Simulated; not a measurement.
Working through a projected density of states of Rb2GaHgF6, space group Fm-3m

Computed with the DFT code, driven from Python.

The cells in order, each with its output:

```python
import dft as az
import numpy as np
```

```python
SETTINGS = {
    "functional": "pbesol",
    "mesh": (5, 5, 5),
    "smearing": "methfessel_paxton",
    "sigma": 0.1,
    "extra_bands": 26,
}
```

```python
structure = (
    az.Lattice.of((0.0, 4.511203, 4.511203), (4.511203, 0.0, 4.511203), (4.511203, 4.511203, 0.0))
    .atom("Rb", (0.25, 0.25, 0.25))
    .atom("Rb", (0.75, 0.75, 0.75))
    .atom("Ga", (0.0, 0.0, 0.0))
    .atom("Hg", (0.5, 0.5, 0.5))
    .atom("F", (0.214601, 0.214601, 0.785399))
    .atom("F", (0.214601, 0.785399, 0.785399))
    .atom("F", (0.785399, 0.785399, 0.214601))
    .atom("F", (0.214601, 0.785399, 0.214601))
    .atom("F", (0.785399, 0.214601, 0.785399))
    .atom("F", (0.785399, 0.214601, 0.214601))
)
```

```python
[site.symbol for site in structure.resolved().sites]
```

    ['Rb', 'Rb', 'Ga', 'Hg', 'F', 'F', 'F', 'F', 'F', 'F']

```python
setup = (
    structure.calculation()
    .basis(19 * az.Ha)
    .functional(SETTINGS["functional"])
    .kpoints(mesh=SETTINGS["mesh"])
    .occupations(SETTINGS["smearing"], width=SETTINGS["sigma"])
    .scf(extra_bands=SETTINGS["extra_bands"])
    .density_of_states(projected=True, energy_step=0.1)
)
outcome = setup.run(threads=1)
summary = outcome.report
```

```python
summary["n_electrons"]
```

    93.0

```python
summary["n_iterations"], summary["closed_by"]
```

    (8, 'deck_thresholds')

```python
sorted(key for key in summary if key.endswith("_ev"))
```

    ['eigenvalues_ev', 'energy_sigma0_ev', 'entropy_ts_ev', 'fermi_energy_ev', 'free_energy_ev',
     'gap_by_band_count_ev', 'harris_foulkes_ev', 'internal_energy_ev', 'lagrangian_above_aufbau_ev',
     'lagrangian_ev', 'lagrangian_sigma0_ev', 'loop_eigenvalues_ev', 'loop_fermi_energy_ev',
     'occupations_fermi_energy_ev', 'residual_norms_ev']

```python
dos = outcome.density_of_states()
energy = np.asarray(dos.energies_ev) - dos.fermi_ev
curves = {}
for site in outcome.projected_density_of_states().sites:
    for shell in site.shells:
        weight = sum(np.sum(curve.g_bin_mean_per_ev, axis=0) for curve in shell.curves)
        name = f"{site.species} {shell.label}"
        curves[name] = curves.get(name, 0) + weight
```

```python
step = energy[1] - energy[0]
windows = [(-6, -3), (-3, 0), (0, 6)]
print("states by shell in windows of E - E_F (eV):", windows)
for name, g in curves.items():
    print(f"{name:8s}", " ".join(f"{step * g[(energy >= a) & (energy < b)].sum():8.3f}" for a, b in windows))
filled = (energy < 0) & (energy > -6)
for name, g in curves.items():
    if g[filled].sum() * step > 0.5:
        print(f"centre of {name}: {np.average(energy[filled], weights=g[filled]):.2f} eV")
```

    states by shell in windows of E - E_F (eV): [(-6, -3), (-3, 0), (0, 6)]
    Rb 4S       0.008    0.003    0.005
    Rb 5S       0.195    0.071    1.376
    Rb 4P       0.166    0.005    0.024
    Ga 4S       0.045    0.026    0.710
    Ga 4P       0.432    0.025    0.571
    Ga 3D       0.159    0.012    0.004
    Hg 5S       0.001    0.000    0.004
    Hg 6S       0.334    0.674    0.732
    Hg 5P       0.002    0.000    0.002
    Hg 5D       8.369    0.115    0.005
    F 2S        0.126    0.054    0.261
    F 2P       30.023    0.795    0.750
    centre of Hg 6S: -1.84 eV
    centre of Hg 5D: -5.10 eV
    centre of F 2P: -3.82 eV

What to keep in mind:
- The cell holds an odd number of electrons and is run without spin, so a magnetic state may lie lower.
- Under cold or Methfessel-Paxton smearing the entropy term is a generalised one and can be negative.
- The mesh is modest for a metal, so energies can be off by several to tens of meV an atom and pressures by half a GPa or more; differences at equal mesh fare better.
- The empty d shell of the heavier alkali and alkaline-earth atoms, which makes much of a conduction band, may have no channel.
- A gap by band count of zero or less means overlapping bands, a metal, and at an odd count of electrons it is no gap at all.
- This cell is a computed structure, which may not be the phase found in nature.
- Gaps and levels are Kohn-Sham values on a finite set of k-points, without spin-orbit coupling.
- Curves are summed over the cell's atoms. Only shells that the potentials hold have channels, so projections don't add up to the total, least of all where a shell is missing (p of most metals); heights and places of peaks move with the mesh.
- The density of states is complete only as far up as bands were computed.
- A band centre counts only the states inside the window taken.
- Hardware and time: 14 s on 1 thread of Arm Neoverse V1, on a shared host, peak memory 0.59 GiB.
